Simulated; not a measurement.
# MoO (septet): PBE, BLYP, r2SCAN, B97M-V, PBE0, B3LYP over vertical spin and charge gaps, def2-QZVPP

How well do these functionals follow the top wave-function level for MoO (septet) over vertical spin and charge gaps?

Program: an electronic-structure code, Gaussian basis. Level of theory: def2-QZVPP, all electrons in the functionals. These are calculated values, not measurements.

To be run: PBE, BLYP, r2SCAN, B97M-V, PBE0, B3LYP, at charge 0, septet; charge 0, quintet; charge 0, nonet; charge 1, sextet; charge 1, octet.

**1. The system**

The geometry is a PBE0/def2-TZVP stationary point (not a proven minimum). No spin-orbit coupling is included. Elements past krypton take def2 core potentials.

2 atoms, charge 0, spin multiplicity 7.

Atoms are counted from 1 here; the program's logs count them from 0.

Bond lengths: Mo1–O2 1.990 Å.

No dispersion term is added; B97M-V holds VV10 nonlocal correlation. B3LYP takes the VWN-RPA correlation.

The geometry shown and the zero of energy belong to the point charge 0, septet. The yardstick, UCCSD(T), and other wave-function levels (R restricted, U unrestricted, valence and pair active spaces) come from earlier runs.

**2. PBE, charge 0, septet**

in.yaml reads:

```yaml
crystal:
  periodic: [false, false, false]
  atoms:
    - {symbol: Mo, position_ang: [0.000000, 0.000000, 0.000000]}
    - {symbol: O, position_ang: [0.000000, 0.000000, 1.989800]}
basis:
  gaussian: {orbitals: "def2-QZVPP.json"}
magnetization: {spin_polarized: true, initial_magnetization: 6}
hamiltonian: {xc: {name: PBE}}
output: {orbitals: {seedname: orbitals}}
```

The run is started by

```console
$ dft run in.yaml --threads 2 --pin off --events-out ev --progress --plain --max-ram 23808MiB --backend cuda --devices 0, --max-vram 18GiB
```

The program printed, shortened:

```text
Functional definition: PBE
  name "PBE"
  cite "Perdew, Burke & Ernzerhof, Phys. Rev. Lett. 77, 3865 (1996) doi:10.1103/PhysRevLett.77.3865"
  parent pbe
[...]
562 factors; their error is unknown
[...]
mean field -3898.25569648 eV, -143.2582545130 hartree, gradient 5.6e-5 eV, S^2 12.007125; 10 other end points of the search recorded, 0 dependent functions left out
reference -3898.25574652 eV, -143.2582563519 hartree; 14, 8 occupied and 124, 130 virtual orbitals, 562 factors
Total energy: -3898.25574652 eV, -143.2582563519 hartree
```

It took 2.7 s on 1 × H100 (card shared with other runs) with 2 threads of AMD EPYC 7R13, shared host; peak host memory 0.8 GiB.

From the report: ⟨S²⟩ of the determinant 12.007 (pure septet: 12.00).

**3. PBE, charge 0, quintet**

in.yaml: that of step 2 with these lines changed.

```diff
@@ -7,3 +7,3 @@
   gaussian: {orbitals: "def2-QZVPP.json"}
-magnetization: {spin_polarized: true, initial_magnetization: 6}
+magnetization: {spin_polarized: true, initial_magnetization: 4}
 hamiltonian: {xc: {name: PBE}}
```

Same command.

The program printed, shortened:

```text
Functional definition: PBE
  name "PBE"
  cite "Perdew, Burke & Ernzerhof, Phys. Rev. Lett. 77, 3865 (1996) doi:10.1103/PhysRevLett.77.3865"
  parent pbe
[...]
562 factors; their error is unknown
[...]
mean field -3900.04440244 eV, -143.3239882446 hartree, gradient 2.5e-5 eV, S^2 6.186235; 10 other end points of the search recorded, 0 dependent functions left out
reference -3900.04445095 eV, -143.3239900275 hartree; 13, 9 occupied and 125, 129 virtual orbitals, 562 factors
Total energy: -3900.04445095 eV, -143.3239900275 hartree
```

It took 2.9 s on 1 × H100 (card shared with other runs) with 2 threads of AMD EPYC 7R13, shared host; peak host memory 0.8 GiB.

From the report: ⟨S²⟩ of the determinant 6.186 (pure quintet: 6.00).

From charge 0, septet: -41.2 kcal/mol.

**4. PBE, charge 0, nonet**

in.yaml: that of step 3 with these lines changed.

```diff
@@ -7,3 +7,3 @@
   gaussian: {orbitals: "def2-QZVPP.json"}
-magnetization: {spin_polarized: true, initial_magnetization: 4}
+magnetization: {spin_polarized: true, initial_magnetization: 8}
 hamiltonian: {xc: {name: PBE}}
```

Same command.

The program printed, shortened:

```text
Functional definition: PBE
  name "PBE"
  cite "Perdew, Burke & Ernzerhof, Phys. Rev. Lett. 77, 3865 (1996) doi:10.1103/PhysRevLett.77.3865"
  parent pbe
[...]
562 factors; their error is unknown
[...]
mean field -3893.06909359 eV, -143.0676503725 hartree, gradient 3.1e-5 eV, S^2 20.002764; 10 other end points of the search recorded, 0 dependent functions left out
reference -3893.06914153 eV, -143.0676521343 hartree; 15, 7 occupied and 123, 131 virtual orbitals, 562 factors
Total energy: -3893.06914153 eV, -143.0676521343 hartree
```

Run time: 2.8 s. Hardware: 1 × H100 (card shared with other runs) with 2 threads of AMD EPYC 7R13, shared host; peak host memory 0.81 GiB.

From the report: ⟨S²⟩ of the determinant 20.003 (pure nonet: 20.00).

From charge 0, septet: +119.6 kcal/mol.

**5. PBE, charge 1, sextet**

in.yaml: that of step 4 with these lines changed.

```diff
@@ -7,3 +7,4 @@
   gaussian: {orbitals: "def2-QZVPP.json"}
-magnetization: {spin_polarized: true, initial_magnetization: 8}
+total_charge: 1
+magnetization: {spin_polarized: true, initial_magnetization: 5}
 hamiltonian: {xc: {name: PBE}}
```

The command is unchanged.

The program printed, shortened:

```text
Functional definition: PBE
  name "PBE"
  cite "Perdew, Burke & Ernzerhof, Phys. Rev. Lett. 77, 3865 (1996) doi:10.1103/PhysRevLett.77.3865"
  parent pbe
[...]
562 factors; their error is unknown
[...]
mean field -3890.13693020 eV, -142.9598953555 hartree, gradient 2.8e-6 eV, S^2 8.767476; 14 other end points of the search recorded, 0 dependent functions left out
reference -3890.13697311 eV, -142.9598969322 hartree; 13, 8 occupied and 125, 130 virtual orbitals, 562 factors
Total energy: -3890.13697311 eV, -142.9598969322 hartree
```

Wall time 3.7 s (1 × H100 (card shared with other runs) with 2 threads of AMD EPYC 7R13, shared host); peak host memory 0.8 GiB.

From the report: ⟨S²⟩ of the determinant 8.767 (pure sextet: 8.75).

From charge 0, septet: +187.2 kcal/mol.

**6. PBE, charge 1, octet**

in.yaml: that of step 5 with these lines changed.

```diff
@@ -8,3 +8,3 @@
 total_charge: 1
-magnetization: {spin_polarized: true, initial_magnetization: 5}
+magnetization: {spin_polarized: true, initial_magnetization: 7}
 hamiltonian: {xc: {name: PBE}}
```

Same command.

The program printed, shortened:

```text
Functional definition: PBE
  name "PBE"
  cite "Perdew, Burke & Ernzerhof, Phys. Rev. Lett. 77, 3865 (1996) doi:10.1103/PhysRevLett.77.3865"
  parent pbe
[...]
562 factors; their error is unknown
[...]
mean field -3887.27383344 eV, -142.8546784901 hartree, gradient 2.9e-5 eV, S^2 15.753287; 4 other end points of the search recorded, 0 dependent functions left out
reference -3887.27387853 eV, -142.8546801470 hartree; 14, 7 occupied and 124, 131 virtual orbitals, 562 factors
Total energy: -3887.27387853 eV, -142.8546801470 hartree
```

Run time: 1.6 s. Hardware: 1 × H100 (card shared with other runs) with 2 threads of AMD EPYC 7R13, shared host; peak host memory 0.81 GiB.

From the report: ⟨S²⟩ of the determinant 15.753 (pure octet: 15.75).

From charge 0, septet: +253.2 kcal/mol.

**7. BLYP, charge 0, septet**

in.yaml reads:

```yaml
crystal:
  periodic: [false, false, false]
  atoms:
    - {symbol: Mo, position_ang: [0.000000, 0.000000, 0.000000]}
    - {symbol: O, position_ang: [0.000000, 0.000000, 1.989800]}
basis:
  gaussian: {orbitals: "def2-QZVPP.json"}
magnetization: {spin_polarized: true, initial_magnetization: 6}
hamiltonian: {xc: {name: BLYP}}
```

Launched as before.

The program printed, shortened:

```text
Functional definition: BLYP
  name "BLYP"
  cite "Becke, Phys. Rev. A 38, 3098 (1988) doi:10.1103/PhysRevA.38.3098"
  cite "Lee, Yang & Parr, Phys. Rev. B 37, 785 (1988) doi:10.1103/PhysRevB.37.785"
[...]
562 factors; their error is unknown
[...]
mean field -3898.82837619 eV, -143.2793001044 hartree, gradient 8.1e-6 eV, S^2 12.004617; 12 other end points of the search recorded, 0 dependent functions left out
reference -3898.82864219 eV, -143.2793098794 hartree; 14, 8 occupied and 124, 130 virtual orbitals, 562 factors
Total energy: -3898.82864219 eV, -143.2793098794 hartree
```

Wall time 4.8 s (1 × H100 (card shared with other runs) with 2 threads of AMD EPYC 7R13, shared host); peak host memory 0.8 GiB.

From the report: ⟨S²⟩ of the determinant 12.005 (pure septet: 12.00).

**8. BLYP, charge 0, quintet**

in.yaml: that of step 7 with these lines changed.

```diff
@@ -7,3 +7,3 @@
   gaussian: {orbitals: "def2-QZVPP.json"}
-magnetization: {spin_polarized: true, initial_magnetization: 6}
+magnetization: {spin_polarized: true, initial_magnetization: 4}
 hamiltonian: {xc: {name: BLYP}}
```

The command is unchanged.

The program printed, shortened:

```text
Functional definition: BLYP
  name "BLYP"
  cite "Becke, Phys. Rev. A 38, 3098 (1988) doi:10.1103/PhysRevA.38.3098"
  cite "Lee, Yang & Parr, Phys. Rev. B 37, 785 (1988) doi:10.1103/PhysRevB.37.785"
[...]
562 factors; their error is unknown
[...]
mean field -3900.74624084 eV, -143.3497803300 hartree, gradient 8.1e-5 eV, S^2 6.120724; 9 other end points of the search recorded, 0 dependent functions left out
reference -3900.74650543 eV, -143.3497900536 hartree; 13, 9 occupied and 125, 129 virtual orbitals, 562 factors
Total energy: -3900.74650543 eV, -143.3497900536 hartree
```

Wall time 3.2 s (1 × H100 (card shared with other runs) with 2 threads of AMD EPYC 7R13, shared host); peak host memory 0.8 GiB.

From the report: ⟨S²⟩ of the determinant 6.121 (pure quintet: 6.00).

From charge 0, septet: -44.2 kcal/mol.

**9. BLYP, charge 0, nonet**

in.yaml: that of step 8 with these lines changed.

```diff
@@ -7,3 +7,3 @@
   gaussian: {orbitals: "def2-QZVPP.json"}
-magnetization: {spin_polarized: true, initial_magnetization: 4}
+magnetization: {spin_polarized: true, initial_magnetization: 8}
 hamiltonian: {xc: {name: BLYP}}
```

The command is unchanged.

The program printed, shortened:

```text
Functional definition: BLYP
  name "BLYP"
  cite "Becke, Phys. Rev. A 38, 3098 (1988) doi:10.1103/PhysRevA.38.3098"
  cite "Lee, Yang & Parr, Phys. Rev. B 37, 785 (1988) doi:10.1103/PhysRevB.37.785"
[...]
562 factors; their error is unknown
[...]
mean field -3893.39280961 eV, -143.0795467169 hartree, gradient 1.9e-5 eV, S^2 20.002586; 9 other end points of the search recorded, 0 dependent functions left out
reference -3893.39307975 eV, -143.0795566441 hartree; 15, 7 occupied and 123, 131 virtual orbitals, 562 factors
Total energy: -3893.39307975 eV, -143.0795566441 hartree
```

Wall time 2.6 s (1 × H100 (card shared with other runs) with 2 threads of AMD EPYC 7R13, shared host); peak host memory 0.8 GiB.

From the report: ⟨S²⟩ of the determinant 20.003 (pure nonet: 20.00).

From charge 0, septet: +125.3 kcal/mol.

**10. BLYP, charge 1, sextet**

in.yaml: that of step 9 with these lines changed.

```diff
@@ -7,3 +7,4 @@
   gaussian: {orbitals: "def2-QZVPP.json"}
-magnetization: {spin_polarized: true, initial_magnetization: 8}
+total_charge: 1
+magnetization: {spin_polarized: true, initial_magnetization: 5}
 hamiltonian: {xc: {name: BLYP}}
```

Same command.

The program printed, shortened:

```text
Functional definition: BLYP
  name "BLYP"
  cite "Becke, Phys. Rev. A 38, 3098 (1988) doi:10.1103/PhysRevA.38.3098"
  cite "Lee, Yang & Parr, Phys. Rev. B 37, 785 (1988) doi:10.1103/PhysRevB.37.785"
[...]
562 factors; their error is unknown
[...]
mean field -3890.91722334 eV, -142.9885705995 hartree, gradient 3.6e-6 eV, S^2 8.758301; 14 other end points of the search recorded, 0 dependent functions left out
reference -3890.91748482 eV, -142.9885802086 hartree; 13, 8 occupied and 125, 130 virtual orbitals, 562 factors
Total energy: -3890.91748482 eV, -142.9885802086 hartree
```

Wall time 3.9 s (1 × H100 (card shared with other runs) with 2 threads of AMD EPYC 7R13, shared host); peak host memory 0.8 GiB.

From the report: ⟨S²⟩ of the determinant 8.758 (pure sextet: 8.75).

From charge 0, septet: +182.4 kcal/mol.

**11. BLYP, charge 1, octet**

in.yaml: that of step 10 with these lines changed.

```diff
@@ -8,3 +8,3 @@
 total_charge: 1
-magnetization: {spin_polarized: true, initial_magnetization: 5}
+magnetization: {spin_polarized: true, initial_magnetization: 7}
 hamiltonian: {xc: {name: BLYP}}
```

Same command.

The program printed, shortened:

```text
Functional definition: BLYP
  name "BLYP"
  cite "Becke, Phys. Rev. A 38, 3098 (1988) doi:10.1103/PhysRevA.38.3098"
  cite "Lee, Yang & Parr, Phys. Rev. B 37, 785 (1988) doi:10.1103/PhysRevB.37.785"
[...]
562 factors; their error is unknown
[...]
mean field -3887.81980009 eV, -142.8747423945 hartree, gradient 3.2e-5 eV, S^2 15.752734; 4 other end points of the search recorded, 0 dependent functions left out
reference -3887.82005992 eV, -142.8747519431 hartree; 14, 7 occupied and 124, 131 virtual orbitals, 562 factors
Total energy: -3887.82005992 eV, -142.8747519431 hartree
```

Wall time 1.4 s (1 × H100 (card shared with other runs) with 2 threads of AMD EPYC 7R13, shared host); peak host memory 0.8 GiB.

From the report: ⟨S²⟩ of the determinant 15.753 (pure octet: 15.75).

From charge 0, septet: +253.9 kcal/mol.

**12. r2SCAN, charge 0, septet**

in.yaml reads:

```yaml
crystal:
  periodic: [false, false, false]
  atoms:
    - {symbol: Mo, position_ang: [0.000000, 0.000000, 0.000000]}
    - {symbol: O, position_ang: [0.000000, 0.000000, 1.989800]}
basis:
  gaussian: {orbitals: "def2-QZVPP.json"}
magnetization: {spin_polarized: true, initial_magnetization: 6}
hamiltonian: {xc: {name: r2SCAN}}
```

The command is unchanged.

The program printed, shortened:

```text
Functional definition: r2SCAN
  name "r2SCAN"
  cite "Furness, Kaplan, Ning, Perdew & Sun, J. Phys. Chem. Lett. 11, 8208 (2020) doi:10.1021/acs.jpclett.0c02405"
  cite "Furness, Kaplan, Ning, Perdew & Sun, J. Phys. Chem. Lett. 11, 9248 (2020) doi:10.1021/acs.jpclett.0c03077"
  parent r2scan
[...]
562 factors; their error is unknown
[...]
mean field -3900.10984122 eV, -143.3263930756 hartree, gradient 5.5e-5 eV, S^2 12.012978; 4 other end points of the search recorded, 0 dependent functions left out
reference -3900.10986172 eV, -143.3263938288 hartree; 14, 8 occupied and 124, 130 virtual orbitals, 562 factors
Total energy: -3900.10986172 eV, -143.3263938288 hartree
```

It took 3.4 s on 1 × H100 (card shared with other runs) with 2 threads of AMD EPYC 7R13, shared host; peak host memory 0.82 GiB.

From the report: ⟨S²⟩ of the determinant 12.013 (pure septet: 12.00).

**13. r2SCAN, charge 0, quintet**

in.yaml: that of step 12 with these lines changed.

```diff
@@ -7,3 +7,3 @@
   gaussian: {orbitals: "def2-QZVPP.json"}
-magnetization: {spin_polarized: true, initial_magnetization: 6}
+magnetization: {spin_polarized: true, initial_magnetization: 4}
 hamiltonian: {xc: {name: r2SCAN}}
```

The command is unchanged.

The program printed, shortened:

```text
Functional definition: r2SCAN
  name "r2SCAN"
  cite "Furness, Kaplan, Ning, Perdew & Sun, J. Phys. Chem. Lett. 11, 8208 (2020) doi:10.1021/acs.jpclett.0c02405"
  cite "Furness, Kaplan, Ning, Perdew & Sun, J. Phys. Chem. Lett. 11, 9248 (2020) doi:10.1021/acs.jpclett.0c03077"
  parent r2scan
[...]
562 factors; their error is unknown
[...]
mean field -3901.43642256 eV, -143.3751440406 hartree, gradient 3.9e-5 eV, S^2 6.409998; 9 other end points of the search recorded, 0 dependent functions left out
reference -3901.43644259 eV, -143.3751447767 hartree; 13, 9 occupied and 125, 129 virtual orbitals, 562 factors
Total energy: -3901.43644259 eV, -143.3751447767 hartree
```

Wall time 4.1 s (1 × H100 (card shared with other runs) with 2 threads of AMD EPYC 7R13, shared host); peak host memory 0.83 GiB.

From the report: ⟨S²⟩ of the determinant 6.410 (pure quintet: 6.00).

From charge 0, septet: -30.6 kcal/mol.

**14. r2SCAN, charge 0, nonet**

in.yaml: that of step 13 with these lines changed.

```diff
@@ -7,3 +7,3 @@
   gaussian: {orbitals: "def2-QZVPP.json"}
-magnetization: {spin_polarized: true, initial_magnetization: 4}
+magnetization: {spin_polarized: true, initial_magnetization: 8}
 hamiltonian: {xc: {name: r2SCAN}}
```

The command is unchanged.

The program printed, shortened:

```text
Functional definition: r2SCAN
  name "r2SCAN"
  cite "Furness, Kaplan, Ning, Perdew & Sun, J. Phys. Chem. Lett. 11, 8208 (2020) doi:10.1021/acs.jpclett.0c02405"
  cite "Furness, Kaplan, Ning, Perdew & Sun, J. Phys. Chem. Lett. 11, 9248 (2020) doi:10.1021/acs.jpclett.0c03077"
  parent r2scan
[...]
562 factors; their error is unknown
[...]
mean field -3895.20363073 eV, -143.1460931653 hartree, gradient 2.0e-5 eV, S^2 20.005596; 5 other end points of the search recorded, 0 dependent functions left out
reference -3895.20365597 eV, -143.1460940929 hartree; 15, 7 occupied and 123, 131 virtual orbitals, 562 factors
Total energy: -3895.20365597 eV, -143.1460940929 hartree
```

Wall time 2.8 s (1 × H100 (card shared with other runs) with 2 threads of AMD EPYC 7R13, shared host); peak host memory 0.83 GiB.

From the report: ⟨S²⟩ of the determinant 20.006 (pure nonet: 20.00).

From charge 0, septet: +113.1 kcal/mol.

**15. r2SCAN, charge 1, sextet**

in.yaml: that of step 14 with these lines changed.

```diff
@@ -7,3 +7,4 @@
   gaussian: {orbitals: "def2-QZVPP.json"}
-magnetization: {spin_polarized: true, initial_magnetization: 8}
+total_charge: 1
+magnetization: {spin_polarized: true, initial_magnetization: 5}
 hamiltonian: {xc: {name: r2SCAN}}
```

Same command.

The program printed, shortened:

```text
Functional definition: r2SCAN
  name "r2SCAN"
  cite "Furness, Kaplan, Ning, Perdew & Sun, J. Phys. Chem. Lett. 11, 8208 (2020) doi:10.1021/acs.jpclett.0c02405"
  cite "Furness, Kaplan, Ning, Perdew & Sun, J. Phys. Chem. Lett. 11, 9248 (2020) doi:10.1021/acs.jpclett.0c03077"
  parent r2scan
[...]
562 factors; their error is unknown
[...]
mean field -3891.85023616 eV, -143.0228581881 hartree, gradient 8.2e-6 eV, S^2 8.788266; 17 other end points of the search recorded, 0 dependent functions left out
reference -3891.85025355 eV, -143.0228588271 hartree; 13, 8 occupied and 125, 130 virtual orbitals, 562 factors
Total energy: -3891.85025355 eV, -143.0228588271 hartree
```

Wall time 7.5 s (1 × H100 (card shared with other runs) with 2 threads of AMD EPYC 7R13, shared host); peak host memory 0.85 GiB.

From the report: ⟨S²⟩ of the determinant 8.788 (pure sextet: 8.75).

From charge 0, septet: +190.5 kcal/mol.

**16. r2SCAN, charge 1, octet**

in.yaml: that of step 15 with these lines changed.

```diff
@@ -8,3 +8,3 @@
 total_charge: 1
-magnetization: {spin_polarized: true, initial_magnetization: 5}
+magnetization: {spin_polarized: true, initial_magnetization: 7}
 hamiltonian: {xc: {name: r2SCAN}}
```

Same command.

The program printed, shortened:

```text
Functional definition: r2SCAN
  name "r2SCAN"
  cite "Furness, Kaplan, Ning, Perdew & Sun, J. Phys. Chem. Lett. 11, 8208 (2020) doi:10.1021/acs.jpclett.0c02405"
  cite "Furness, Kaplan, Ning, Perdew & Sun, J. Phys. Chem. Lett. 11, 9248 (2020) doi:10.1021/acs.jpclett.0c03077"
  parent r2scan
[...]
562 factors; their error is unknown
[...]
mean field -3889.39587191 eV, -142.9326619654 hartree, gradient 1.7e-5 eV, S^2 15.756392; 1 other end points of the search recorded, 0 dependent functions left out
reference -3889.39588869 eV, -142.9326625820 hartree; 14, 7 occupied and 124, 131 virtual orbitals, 562 factors
Total energy: -3889.39588869 eV, -142.9326625820 hartree
```

It took 1.6 s on 1 × H100 (card shared with other runs) with 2 threads of AMD EPYC 7R13, shared host; peak host memory 0.83 GiB.

From the report: ⟨S²⟩ of the determinant 15.756 (pure octet: 15.75).

From charge 0, septet: +247.1 kcal/mol.

**17. B97M-V, charge 0, septet**

in.yaml reads:

```yaml
crystal:
  periodic: [false, false, false]
  atoms:
    - {symbol: Mo, position_ang: [0.000000, 0.000000, 0.000000]}
    - {symbol: O, position_ang: [0.000000, 0.000000, 1.989800]}
basis:
  gaussian: {orbitals: "def2-QZVPP.json"}
magnetization: {spin_polarized: true, initial_magnetization: 6}
hamiltonian: {xc: {name: B97M-V}}
```

Launched as before.

The program printed, shortened:

```text
Functional definition: B97M-V
  name "B97M-V"
  cite "Mardirossian & Head-Gordon, J. Chem. Phys. 142, 074111 (2015) doi:10.1063/1.4907719"
  cite "Becke, J. Chem. Phys. 107, 8554 (1997) doi:10.1063/1.475007"
  cite "Vydrov & Van Voorhis, J. Chem. Phys. 133, 244103 (2010) doi:10.1063/1.3521275"
  # Of w^i u^j: cxij and so on, Table III.
[...]
  gx(w, u) = cx00 + cx01*u + cx02*u^2 + (cx10 + cx11*u)*w
[...]
  gos(w, u) = cos00 + cos01*u + cos03*u^3 + cos10*w + cos32*w^3*u^2
[...]
      + integral(e_c_pw_mod_opposite_spin*gos(b97_w_opposite, b97_u_opposite)) + vv10(b, c)
562 factors; their error is unknown
[...]
mean field -3899.46259258 eV, -143.3026071268 hartree, gradient 1.5e-5 eV, S^2 12.012976; 4 other end points of the search recorded, 0 dependent functions left out
reference -3899.46266431 eV, -143.3026097627 hartree; 14, 8 occupied and 124, 130 virtual orbitals, 562 factors
Total energy: -3899.46266431 eV, -143.3026097627 hartree
```

It took 4.1 s on 1 × H100 (card shared with other runs) with 2 threads of AMD EPYC 7R13, shared host; peak host memory 0.89 GiB.

From the report: ⟨S²⟩ of the determinant 12.013 (pure septet: 12.00).

**18. B97M-V, charge 0, quintet**

in.yaml: that of step 17 with these lines changed.

```diff
@@ -7,3 +7,3 @@
   gaussian: {orbitals: "def2-QZVPP.json"}
-magnetization: {spin_polarized: true, initial_magnetization: 6}
+magnetization: {spin_polarized: true, initial_magnetization: 4}
 hamiltonian: {xc: {name: B97M-V}}
```

Launched as before.

The program printed, shortened:

```text
Functional definition: B97M-V
  name "B97M-V"
  cite "Mardirossian & Head-Gordon, J. Chem. Phys. 142, 074111 (2015) doi:10.1063/1.4907719"
  cite "Becke, J. Chem. Phys. 107, 8554 (1997) doi:10.1063/1.475007"
  cite "Vydrov & Van Voorhis, J. Chem. Phys. 133, 244103 (2010) doi:10.1063/1.3521275"
  # Of w^i u^j: cxij and so on, Table III.
[...]
  gx(w, u) = cx00 + cx01*u + cx02*u^2 + (cx10 + cx11*u)*w
[...]
  gos(w, u) = cos00 + cos01*u + cos03*u^3 + cos10*w + cos32*w^3*u^2
[...]
      + integral(e_c_pw_mod_opposite_spin*gos(b97_w_opposite, b97_u_opposite)) + vv10(b, c)
562 factors; their error is unknown
[...]
mean field -3900.73904117 eV, -143.3495157470 hartree, gradient 5.2e-5 eV, S^2 6.442835; 7 other end points of the search recorded, 0 dependent functions left out
reference -3900.73911170 eV, -143.3495183391 hartree; 13, 9 occupied and 125, 129 virtual orbitals, 562 factors
Total energy: -3900.73911170 eV, -143.3495183391 hartree
```

It took 6.5 s on 1 × H100 (card shared with other runs) with 2 threads of AMD EPYC 7R13, shared host; peak host memory 0.89 GiB.

From the report: ⟨S²⟩ of the determinant 6.443 (pure quintet: 6.00).

From charge 0, septet: -29.4 kcal/mol.

[end of part 1 of 2]
